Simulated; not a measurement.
**TiB: sliding across a plane**

This session takes TiB and sets out to slide the crystal rigidly across a (1 0 0) plane.

Program: an electronic-structure code. Level of theory: DFT PBE, scalar-relativistic, plane waves, PAW. These are calculated values, not measurements.

6 further runs of the same task are left out: 1 for a broken database entry, 1 that didn't finish, 4 set aside as unsound or not needed. Runs told in other sessions of the task aren't counted.

## 1. Starting point

It takes space group Pnma (No. 62, orthorhombic). Conventional cell: a = 6.114 Å, b = 3.052 Å, c = 4.568 Å, α = 90.00°, β = 90.00°, γ = 90.00°. Around Ti (site symmetry m) lie 7 B at 2.35 to 2.56 Å. Around B (site symmetry m) lie 2 B at 1.81 Å and 7 Ti at 2.35 to 2.56 Å.

As a file:

```
CELL_PARAMETERS angstrom
0.00000 -3.05244 0.00000
0.00000 0.00000 -4.56781
12.22774 0.00000 0.00000
ATOMIC_POSITIONS crystal
Ti 0.75000 0.87766 0.08876
Ti 0.75000 0.87766 0.58876
Ti 0.25000 0.12234 0.41124
Ti 0.25000 0.12234 0.91124
Ti 0.25000 0.37766 0.16124
Ti 0.25000 0.37766 0.66124
Ti 0.75000 0.62234 0.33876
Ti 0.75000 0.62234 0.83876
B 0.75000 0.40119 0.01494
B 0.75000 0.40119 0.51494
B 0.25000 0.59881 0.48506
B 0.25000 0.59881 0.98506
B 0.25000 0.90119 0.23506
B 0.25000 0.90119 0.73506
B 0.75000 0.09881 0.26494
B 0.75000 0.09881 0.76494
```

It is built from the cell relaxed beforehand with the same method (10.66 Å³/atom).

## 2. Zero of energy

The cell is repeated 2 times, 16 atoms in all. Reference values: F = -21258.1657 eV; pressure 0.02 GPa; largest force 0.005 eV/Å; gap on the mesh none (metal). It was computed beforehand with the settings of the runs below.

## 3. The scan: sliding across a plane

The cut lies on the cell's a–b face, a (1 0 0) plane of area 13.94 Å², between layers 0.90 Å apart (B below, Ti above); the cell is 12.2 Å thick. Vector c is tilted by f times 0·a + 1·b (length 4.568 Å) with the atoms' Cartesian places fixed: one unrelaxed fault per cell.

## 4. f = 0.167

The input, input.yaml:

```yaml
crystal:
  lattice:
    - [0.0, -3.0524397189, 0.0]
    - [0.0, 0.0, -4.5678090072]
    - [12.2277365874, 0.0, -0.7614537615]
  atoms:
    - { symbol: Ti, position: [0.75, 0.8715085328, 0.0369053071] }
    - { symbol: Ti, position: [0.75, 0.7881585328, 0.5369053071] }
    - { symbol: Ti, position: [0.25, 0.0624282572, 0.3593946929] }
    - { symbol: Ti, position: [0.25, -0.0209217428, 0.8593946929] }
    - { symbol: Ti, position: [0.25, 0.3594245522, 0.1093946929] }
    - { symbol: Ti, position: [0.25, 0.2760745522, 0.6093946929] }
    - { symbol: Ti, position: [0.75, 0.5745122378, 0.2869053071] }
    - { symbol: Ti, position: [0.75, 0.4911622378, 0.7869053071] }
    - { symbol: B, position: [0.75, 0.2406446261, 0.9630855438] }
    - { symbol: B, position: [0.75, 0.3239946261, 0.4630855438] }
    - { symbol: B, position: [0.25, 0.5265921639, 0.4332144562] }
    - { symbol: B, position: [0.25, 0.4432421639, 0.9332144562] }
    - { symbol: B, position: [0.25, 0.8706491365, 0.1832144562] }
    - { symbol: B, position: [0.25, 0.7872991365, 0.6832144562] }
    - { symbol: B, position: [0.75, 0.0632876535, 0.2130855438] }
    - { symbol: B, position: [0.75, -0.0200623465, 0.7130855438] }
basis:
  ecutwfc: 420
kpoints:
  mp_grid: { grid: [13, 9, 4] }
hamiltonian:
  xc: pbe
scf:
  occupations: { method: gaussian, width: 0.15 }
output:
  forces: true
  stress: true
  eigenvalues: true
```

Command:

```
$ dft run input.yaml --threads 2 --pin off --max-ram 5120MiB --backend cpu --events-out ev --progress --plain --runs-dir out
```

The program printed, cut to the lines that bear on the results:

```text
Warning: RAYON_NUM_THREADS=2 ignored (pool sized by the plan → 2); use --threads N
[...]
Pseudopotentials: kind: paw
Pseudopotential: Ti, paw, valence charge 12, recommended cutoff 420 eV (normal), Ti.paw
Pseudopotential: B, paw, valence charge 3, recommended cutoff 420 eV (normal), B.paw
Functional definition: PBE
[...]
Crystal: 16 atoms, lattice volume = 170.491 Å³
Basis set: ecut = 420 eV, 3315 PW (Γ), exchange–correlation on 48×64×180 points (8 copies of the dense FFT grid, shifted against one another)
Bands: 76, of which v1, the nominal top of the filled ones, is band 60 counted from 1 (59 counted from 0)
Symmetry: 2 space group operations
Space group: Pm (ITA 6), of the structure as read, at distance tolerance 5.5e-5 Å
k-points: 133 of 468 (time reversal used)
[...]
SCF iter   1: F=—  HF=-21255.475747 eV  |F-HF|=—  |Δ(HF+E_count)|=         —  Δρ=8.54e-3  dr2=7.08e-1  ethr=1.77e-3  ⟨swp⟩=4.0  Hψ=38265  notcnv=0
[...]
SCF iter   7: F=-21255.443742 eV  HF=-21255.443742 eV  |F-HF|=2.05e-8  |Δ(HF+E_count)|=   3.79e-8  Δρ=4.61e-6  dr2=4.48e-8  ethr=8.33e-11  ⟨swp⟩=9.5  Hψ=40085  notcnv=0
[...]
SCF converged after 7 iterations
Free energy (F): -21255.443742 eV
[...]
E sigma→0 (E₀):  -21255.397318 eV
Entropy (-TS):   -0.092848 eV (-5.803 meV/atom)
Fermi energy:    13.964172 eV
[...]
--- Forces (eV/Å), atoms counted from 1 ---
  atom   1  Ti     3.44563072     0.00000000     6.62125095
  atom   2  Ti     0.00457099     0.00000000     0.00404679
  atom   3  Ti    -0.01400172     0.00000000    -0.00136144
  atom   4  Ti    -0.87019720     0.00000000    -0.54563149
  atom   5  Ti     0.83540070     0.00000000     0.51255012
  atom   6  Ti     0.05620045     0.00000000    -0.02923760
  atom   7  Ti     0.13737509     0.00000000     0.06113770
  atom   8  Ti     0.00886425     0.00000000    -0.32187187
[...]
--- Stress (GPa, compression-positive) ---
        5.417354       0.000000       8.585517
        0.000000       0.851668       0.000000
        8.585516       0.000000       5.900332
  P = ⅓ Tr σ = 4.0565 GPa (40.565 kbar)
--- Band table (eV; the first three rows and the last of 133) ---
[...]
```

Wall time 64 s (2 threads of AMD EPYC 7B13 (Zen 3), shared host); peak memory 1.4 GiB.

## 5. At f = 0.333

The input, input.yaml:

```yaml
crystal:
  lattice:
    - [0.0, -3.0524397189, 0.0]
    - [0.0, 0.0, -4.5678090072]
    - [12.2277365874, 0.0, -1.5224507421]
  atoms:
    - { symbol: Ti, position: [0.75, 0.8653601086, 0.0369053071] }
    - { symbol: Ti, position: [0.75, 0.6987101086, 0.5369053071] }
    - { symbol: Ti, position: [0.25, 0.0025531014, 0.3593946929] }
    - { symbol: Ti, position: [0.25, -0.1640968986, 0.8593946929] }
    - { symbol: Ti, position: [0.25, 0.3411993964, 0.1093946929] }
    - { symbol: Ti, position: [0.25, 0.1745493964, 0.6093946929] }
    - { symbol: Ti, position: [0.75, 0.5267138136, 0.2869053071] }
    - { symbol: Ti, position: [0.75, 0.3600638136, 0.7869053071] }
    - { symbol: B, position: [0.75, 0.0801945746, 0.9630855438] }
    - { symbol: B, position: [0.75, 0.2468445746, 0.4630855438] }
    - { symbol: B, position: [0.25, 0.4544186354, 0.4332144562] }
    - { symbol: B, position: [0.25, 0.2877686354, 0.9332144562] }
    - { symbol: B, position: [0.25, 0.840125608, 0.1832144562] }
    - { symbol: B, position: [0.25, 0.673475608, 0.6832144562] }
    - { symbol: B, position: [0.75, 0.027787602, 0.2130855438] }
    - { symbol: B, position: [0.75, -0.138862398, 0.7130855438] }
basis:
  ecutwfc: 420
kpoints:
  mp_grid: { grid: [13, 9, 4] }
hamiltonian:
  xc: pbe
scf:
  occupations: { method: gaussian, width: 0.15 }
output:
  forces: true
  stress: true
  eigenvalues: true
  write_density: true
  write_potential: true
  elf: true
  volumetric_format: npy
```

Command:

```
$ dft run input.yaml --threads 2 --pin off --max-ram 5120MiB --backend cpu --events-out ev --progress --plain --runs-dir out
```

The program printed:

```text
Warning: RAYON_NUM_THREADS=2 ignored (pool sized by the plan → 2); use --threads N
Engine: dft, x86_64-unknown-linux-gnu
[... 4 set-up lines as earlier in the session ...]
  parameter kappa = 0.804
  parameter beta = 0.06672455060314922
  exchange = pbe_x(kappa = kappa, mu = beta*pi^2/3)
  correlation = pbe_c(beta = beta)
Crystal: 16 atoms, lattice volume = 170.491 Å³
Basis set: ecut = 420 eV, 3307 PW (Γ), exchange–correlation on 48×64×180 points (8 copies of the dense FFT grid, shifted against one another)
Bands: 76, of which v1, the nominal top of the filled ones, is band 60 counted from 1 (59 counted from 0)
[... 2 set-up lines as earlier in the session ...]
k-points: 133 of 468 (time reversal used)
Non-local potential: Ti, projectors of the file, l = 0: 3, l = 1: 2, l = 2: 3, l = 3: 1
Non-local potential: B, projectors of the file, l = 0: 2, l = 1: 2, l = 2: 1
PAW form: soft (Blöchl's): semilocal exchange-correlation on the pseudo side does not see the compensation charge
PAW one-centre angular grid: Ti, 590 points (default); XC on 64 Gauss nodes
PAW one-centre angular grid: B, 110 points (default); XC on 64 Gauss nodes
Initial density: superposition of atomic densities (neutral atoms: chi_scale 0, normalization atom), corrected by the library's trained network
Initial wavefunctions: pseudopotential atomic-orbital guess
Functional: x = pbe(κ = 0.804, μ = 0.2195149727645171), c = pbe(β = 0.06672455060314922)
SCF iter   1: F=—  HF=-21244.425235 eV  |F-HF|=—  |Δ(HF+E_count)|=         —  Δρ=2.52e-2  dr2=1.03e1  ethr=1.77e-3  ⟨swp⟩=4.2  Hψ=39969  notcnv=0
preconditioner: auto → Kerker (q_TF=auto, 2.573 Å⁻¹)  [metal: Δε(μ)=0.001 eV  Ē_g=5.334 eV  σ=0.150 eV  W_gap=0.00  n_scr=52 (ndim 8)  ℏωp=21.3 eV  f_vac=0.000  D(μ)=10.04/eV (n_scr^D=100)]
SCF iter   2: F=—  HF=-21244.143738 eV  |F-HF|=—  |Δ(HF+E_count)|=   2.81e-1  Δρ=1.33e-2  dr2=3.64e0  ethr=1.77e-3  ⟨swp⟩=2.0  Hψ=12805  notcnv=0  defer=887
SCF iter   3: F=—  HF=-21243.983533 eV  |F-HF|=—  |Δ(HF+E_count)|=   1.60e-1  Δρ=2.75e-3  dr2=7.56e-2  ethr=1.77e-3  ⟨swp⟩=2.0  Hψ=12156  notcnv=0  defer=887
SCF iter   4: F=—  HF=-21243.976216 eV  |F-HF|=—  |Δ(HF+E_count)|=   7.32e-3  Δρ=1.11e-3  dr2=3.88e-3  ethr=6.30e-5  ⟨swp⟩=2.0  Hψ=14032  notcnv=0  defer=972
SCF iter   5: F=—  HF=-21243.975650 eV  |F-HF|=—  |Δ(HF+E_count)|=   5.66e-4  Δρ=2.94e-4  dr2=2.74e-4  ethr=3.24e-6  ⟨swp⟩=2.0  Hψ=12489  notcnv=0  defer=972
SCF iter   6: F=—  HF=-21243.975630 eV  |F-HF|=—  |Δ(HF+E_count)|=   2.04e-5  Δρ=7.87e-5  dr2=1.85e-5  ethr=2.28e-7  ⟨swp⟩=2.2  Hψ=11799  notcnv=0  defer=972
SCF iter   7: F=—  HF=-21243.975726 eV  |F-HF|=—  |Δ(HF+E_count)|=   9.59e-5  Δρ=2.25e-5  dr2=1.61e-6  ethr=1.54e-8  ⟨swp⟩=2.0  Hψ=12763  notcnv=0  defer=973
SCF iter   8: F=—  HF=-21243.975726 eV  |F-HF|=—  |Δ(HF+E_count)|=   1.98e-7  Δρ=7.37e-6  dr2=1.46e-7  ethr=1.34e-9  ⟨swp⟩=2.0  Hψ=13294  notcnv=0  defer=973
SCF iter   9: F=-21243.975726 eV  HF=-21243.975726 eV  |F-HF|=1.50e-8  |Δ(HF+E_count)|=   1.73e-8  Δρ=2.71e-6  dr2=1.96e-8  ethr=8.33e-11  ⟨swp⟩=15.8  Hψ=69430  notcnv=0
SCF 1 converged in 9 iterations: F = -21243.975726 eV  dr2 = 1.96e-8
SCF converged after 9 iterations
Free energy (F): -21243.975726 eV
Harris-Foulkes:  -21243.975726 eV  (|F-HF|=1.50e-8)
Internal energy: -21243.865403 eV  (E = F + TS)
E sigma→0 (E₀):  -21243.920564 eV
Entropy (-TS):   -0.110323 eV (-6.895 meV/atom)
Fermi energy:    14.001522 eV
--- Per-component energies (eV) ---
  E_band       = -993.290556
  E_kinetic    = 2603.085937
  E_local      = -6577.052345  (includes V_loc(G=0)·N_el)
  E_nonlocal   = 159.811484
  E_hartree    = 2758.975710
  E_xc         = -1049.987420
  E_vxc        = -1298.645521  (∫ρ·V_xc dr)
  E_paw        = -9016.398126  (= ΣΔE_a)
  E_vpaw       = -1398.442350  (= ΣTr[D̂ρ^β])
  E_aug_tail   = 0.000904  (compensation charges beyond the density's cutoff)
  E_ewald      = -10122.301546
  E_smearing   = -0.110323  (= −TS)
  E_closure    = -0.000000  (closes the sum)
  Σ components = -21243.975726   (vs F -21243.975726, Δ=0.00e0)
--- Forces (eV/Å), atoms counted from 1 ---
  atom   1  Ti    25.95405203     0.00000000    24.92588107
  atom   2  Ti     0.00182954     0.00000000     0.03143753
  atom   3  Ti     0.07193539     0.00000000    -0.01784369
  atom   4  Ti    -1.56583720     0.00000000     0.81564287
  atom   5  Ti     0.63710221     0.00000000    -0.56537002
  atom   6  Ti     0.04613931     0.00000000    -0.09474076
  atom   7  Ti    -0.38245918     0.00000000    -0.06710314
  atom   8  Ti    -0.61756996     0.00000000    -0.25020258
  atom   9  B    -24.82576498     0.00000000   -24.86934054
  atom  10  B     -0.04074649     0.00000000     0.01606961
  atom  11  B      0.03784813     0.00000000    -0.00227157
  atom  12  B      0.39954675     0.00000000     0.66098281
  atom  13  B      0.16200945     0.00000000    -0.39102996
  atom  14  B      0.12604275     0.00000000     0.03389895
  atom  15  B     -0.22159674     0.00000000    -0.22166176
  atom  16  B      0.21741639     0.00000000    -0.00439129
  max |Σ_I F_I| component: 5.26e-5 eV/Å
--- Stress (GPa, compression-positive) ---
       22.730160       0.000000      17.776382
        0.000000       0.958348       0.000000
       17.776382       0.000000      18.149779
  P = ⅓ Tr σ = 13.9461 GPa (139.461 kbar)
--- Band table (eV; the first three rows and the last of 133) ---
  k-point 0: bands = ["-42.6370", "-42.4737", "-42.3992", "-42.3366", "-42.2977", "-42.2771", "-42.2338", "-42.1786", "-20.0395", "-18.9831", "-18.9718", "-18.9112", "-18.8779", "-18.8697", "-18.8177", "-18.7702", "-18.7134", "-18.6813", "-18.6437", "-18.6083", "-18.5431", "-18.4947", "-18.4812", "-18.4645", "-18.4457", "-18.4204", "-18.3446", "-18.3225", "-18.2877", "-18.2651", "-17.9905", "-17.9422", "2.8230", "3.5026", "3.6551", "4.4976", "8.2014", "8.7459", "8.9149", "9.1474", "9.9541", "9.9819", "10.0519", "10.3587", "11.3373", "11.5472", "11.6478", "11.6732", "11.8444", "12.0429", "12.2461", "12.5838", "12.6137", "12.6287", "13.1067", "13.9567", "13.9988", "14.3159", "14.3728", "14.5863", "14.6216", "14.7305", "14.7919", "14.8882", "15.0671", "15.1595", "15.2440", "15.5783", "15.7193", "15.7722", "15.8824", "15.9168", "16.0934", "16.1696", "16.2031", "16.6602"]
  k-point 1: bands = ["-42.6370", "-42.4737", "-42.3992", "-42.3366", "-42.2977", "-42.2771", "-42.2338", "-42.1786", "-20.0395", "-18.9839", "-18.9706", "-18.9117", "-18.8780", "-18.8697", "-18.8177", "-18.7686", "-18.7160", "-18.6814", "-18.6437", "-18.6064", "-18.5435", "-18.4943", "-18.4817", "-18.4648", "-18.4456", "-18.4203", "-18.3446", "-18.3225", "-18.2878", "-18.2651", "-17.9905", "-17.9422", "2.8660", "3.2926", "3.8874", "4.4300", "8.2132", "8.7586", "8.9126", "9.1125", "9.8541", "9.9549", "10.1799", "10.4441", "11.1755", "11.4909", "11.6527", "11.7504", "11.9357", "12.0673", "12.2449", "12.5559", "12.6160", "12.6531", "13.0730", "13.9295", "14.0234", "14.2910", "14.3546", "14.5582", "14.5971", "14.7195", "14.8138", "14.9423", "15.0451", "15.1588", "15.2510", "15.6254", "15.6795", "15.7746", "15.9134", "15.9437", "16.0316", "16.2094", "16.2105", "16.6765"]
  k-point 2: bands = ["-42.6370", "-42.4738", "-42.3992", "-42.3366", "-42.2976", "-42.2771", "-42.2338", "-42.1786", "-20.0395", "-18.9846", "-18.9695", "-18.9122", "-18.8782", "-18.8697", "-18.8177", "-18.7669", "-18.7188", "-18.6813", "-18.6438", "-18.6046", "-18.5438", "-18.4939", "-18.4822", "-18.4651", "-18.4456", "-18.4202", "-18.3446", "-18.3226", "-18.2878", "-18.2651", "-17.9905", "-17.9422", "2.9389", "3.1412", "4.0792", "4.3144", "8.2256", "8.7705", "8.9097", "9.0832", "9.7753", "9.9557", "10.2774", "10.5241", "11.0416", "11.4372", "11.6344", "11.8130", "12.0175", "12.0895", "12.2622", "12.5138", "12.6183", "12.6792", "13.0338", "13.9144", "14.0342", "14.2648", "14.3358", "14.5268", "14.5999", "14.7550", "14.7981", "14.9705", "14.9847", "15.1390", "15.3732", "15.5560", "15.7276", "15.7851", "15.8618", "15.9363", "16.0166", "16.2297", "16.3148", "16.6429"]
  k-point 132: bands = ["-42.6044", "-42.4153", "-42.3590", "-42.3296", "-42.2819", "-42.2418", "-42.2182", "-42.1947", "-20.0033", "-19.1188", "-18.9703", "-18.9631", "-18.9371", "-18.9031", "-18.8545", "-18.7979", "-18.7741", "-18.7491", "-18.7269", "-18.7068", "-18.6241", "-18.5770", "-18.5599", "-18.5526", "-18.5045", "-18.4737", "-18.4136", "-18.4003", "-18.3401", "-18.3333", "-18.0926", "-18.0025", "5.2672", "5.9789", "6.0947", "6.1718", "6.5142", "6.9044", "6.9974", "7.0684", "9.6820", "10.2650", "10.4029", "10.5770", "10.6790", "10.9193", "11.0888", "11.2051", "11.7724", "11.9098", "12.2055", "12.3187", "12.3511", "12.4944", "12.6252", "12.9908", "13.4212", "13.4865", "13.5995", "13.6592", "13.7566", "13.9058", "14.2682", "14.4385", "14.8239", "15.2780", "15.4322", "15.5883", "15.7650", "15.9420", "16.2397", "16.4002", "16.9446", "17.1149", "17.2540", "17.3576"]
```

Run time: 1.7 min. Hardware: 2 threads of AMD EPYC 7B13 (Zen 3), shared host; peak memory 1.4 GiB.

Density in a lattice plane of the grid's cell (edges 4.57 and 12.32 Å, at 0.250 of the third edge), which holds Ti and B.

Values in e/Å³, 12 rows by 6 columns:
```
0.33 0.61 0.56 0.36 0.39 2.14
1.21 0.25 0.29 0.22 0.83 8.19
0.18 0.18 0.20 0.34 0.49 0.31
0.39 2.16 0.33 0.47 0.48 0.55
0.59 8.13 1.56 0.21 0.28 0.25
0.17 0.22 0.41 0.44 0.25 0.18
2.08 0.34 0.63 0.54 0.40 0.43
8.24 1.30 0.24 0.28 0.22 0.77
0.30 0.18 0.18 0.20 0.34 0.48
0.55 0.41 2.27 0.34 0.47 0.46
0.24 0.63 8.11 1.62 0.21 0.27
0.21 0.39 0.52 0.23 0.18 0.20
```
Columns run along the first of these edges and rows up along the second, over one cell in 6 and 12 even steps from the bottom left corner. Atoms in the plane (fractional): Ti at (0.00, 0.36), Ti at (0.84, 0.86), Ti at (0.34, 0.11), Ti at (0.17, 0.61), B at (0.45, 0.43), B at (0.29, 0.93), B at (0.84, 0.18), B at (0.67, 0.68).

ELF in the same plane.

Ten even steps from ' ' (0.03) to '@' (0.79):
```
--++  **@@--::::
..**++##%%..####
**++@@@@**::**..
..==++--++----**
::****++%%%%**::
......##@@..::**
::####..@@++++**
--::++::++%%@@++
..====..++====++
++::--##@@##++##
  ..**....@@**..
##====**--@@::**
  ##..%%@@##..##
++--::++--====..
--::==**++##@@**
**::..::++@@==  
##..##%%::####--
##..**..**--%%@@
--..--**..==**--
::++%%@@**##%%==
```
Columns run along the first of these edges and rows up along the second, over one cell in 8 and 20 even steps from the bottom left corner. Atoms in the plane (fractional): Ti at (0.00, 0.36), Ti at (0.84, 0.86), Ti at (0.34, 0.11), Ti at (0.17, 0.61), B at (0.45, 0.43), B at (0.29, 0.93), B at (0.84, 0.18), B at (0.67, 0.68).

Both are smooth fields of the valence electrons: close to the nuclei they are not physical.

Outside the cores ELF peaks at 0.85 beside B, off the lines to its neighbours, 0.8 Å from B; 0.84 on the B–B line, 0.9 Å from B; 0.80 on the B–Ti line, 0.9 Å from B.

## 6. At f = 0.833

The input, input.yaml:

```yaml
crystal:
  lattice:
    - [0.0, -3.0524397189, 0.0]
    - [0.0, 0.0, -4.5678090072]
    - [12.2277365874, 0.0, -3.8063552457]
  atoms:
    - { symbol: Ti, position: [0.75, 0.8469074551, 0.0369053071] }
    - { symbol: Ti, position: [0.75, 0.4302574551, 0.5369053071] }
    - { symbol: Ti, position: [0.25, -0.1771442451, 0.3593946929] }
    - { symbol: Ti, position: [0.25, -0.5937942451, 0.8593946929] }
    - { symbol: Ti, position: [0.25, 0.2865020499, 0.1093946929] }
    - { symbol: Ti, position: [0.25, -0.1301479501, 0.6093946929] }
    - { symbol: Ti, position: [0.75, 0.3832611601, 0.2869053071] }
    - { symbol: Ti, position: [0.75, -0.0333888399, 0.7869053071] }
    - { symbol: B, position: [0.75, -0.4013481973, 0.9630855438] }
    - { symbol: B, position: [0.75, 0.0153018027, 0.4630855438] }
    - { symbol: B, position: [0.25, 0.2378114073, 0.4332144562] }
    - { symbol: B, position: [0.25, -0.1788385927, 0.9332144562] }
    - { symbol: B, position: [0.25, 0.7485183799, 0.1832144562] }
    - { symbol: B, position: [0.25, 0.3318683799, 0.6832144562] }
    - { symbol: B, position: [0.75, -0.0787551699, 0.2130855438] }
    - { symbol: B, position: [0.75, -0.4954051699, 0.7130855438] }
basis:
  ecutwfc: 420
kpoints:
  mp_grid: { grid: [13, 9, 4] }
hamiltonian:
  xc: pbe
scf:
  occupations: { method: gaussian, width: 0.15 }
output:
  forces: true
  stress: true
  eigenvalues: true
```

Command:

```
$ dft run input.yaml --threads 2 --pin off --max-ram 5120MiB --backend cpu --events-out ev --progress --plain --runs-dir out
```

The program printed, cut to the lines that bear on the results:

```text
Warning: RAYON_NUM_THREADS=2 ignored (pool sized by the plan → 2); use --threads N
[...]
[... 4 set-up lines as earlier in the session ...]
[...]
Crystal: 16 atoms, lattice volume = 170.491 Å³
Basis set: ecut = 420 eV, 3315 PW (Γ), exchange–correlation on 48×64×180 points (8 copies of the dense FFT grid, shifted against one another)
Bands: 76, of which v1, the nominal top of the filled ones, is band 60 counted from 1 (59 counted from 0)
[... 2 set-up lines as earlier in the session ...]
k-points: 133 of 468 (time reversal used)
[...]
SCF converged after 7 iterations
Free energy (F): -21254.202384 eV
[...]
E sigma→0 (E₀):  -21254.155412 eV
Entropy (-TS):   -0.093944 eV (-5.871 meV/atom)
Fermi energy:    13.925396 eV
[...]
--- Forces (eV/Å), atoms counted from 1 ---
  atom   1  Ti     7.88342259     0.00000000   -10.99310866
  atom   2  Ti    -0.01263891    -0.00000000    -0.00812835
  atom   3  Ti     0.05243306     0.00000000    -0.03687908
  atom   4  Ti    -0.06491730    -0.00000000     1.27454568
  atom   5  Ti    -0.28413336     0.00000000    -0.86577577
  atom   6  Ti    -0.00621037    -0.00000000     0.03129112
  atom   7  Ti    -0.29655605     0.00000000     0.01697909
  atom   8  Ti     0.14966196    -0.00000000     0.41642881
[...]
--- Stress (GPa, compression-positive) ---
        6.511493       0.000000     -13.998730
        0.000000       2.914138      -0.000000
      -13.998729      -0.000000      12.922189
  P = ⅓ Tr σ = 7.4493 GPa (74.493 kbar)
--- Band table (eV; the first three rows and the last of 133) ---
[...]
```

It took 59 s on 2 threads of AMD EPYC 7B13 (Zen 3), shared host; peak memory 1.4 GiB.

## 7. All points together

Collected from the runs (energy zero: the undisturbed cell):

```
    f  γ (mJ/m²)  shear traction (GPa)
0.000          0                   0.0
0.167       3128                  83.3
0.333      16306                 272.1
0.833       4554                -137.1
```

## 8. Summary of results

| quantity | value |
| --- | --- |
| highest fault energy sampled | 16306 mJ/m² at f = 0.333 |
| largest shear traction sampled | 272.1 GPa |

**Reading.** The highest point computed is 16306 mJ/m², at f = 0.333; the true top can lie between points. The values are for rigid blocks: relaxation normal to the plane would bring them down. Where forces pass 15 eV/Å atoms stand far too close, the PAW spheres overlap strongly and those numbers are rough.
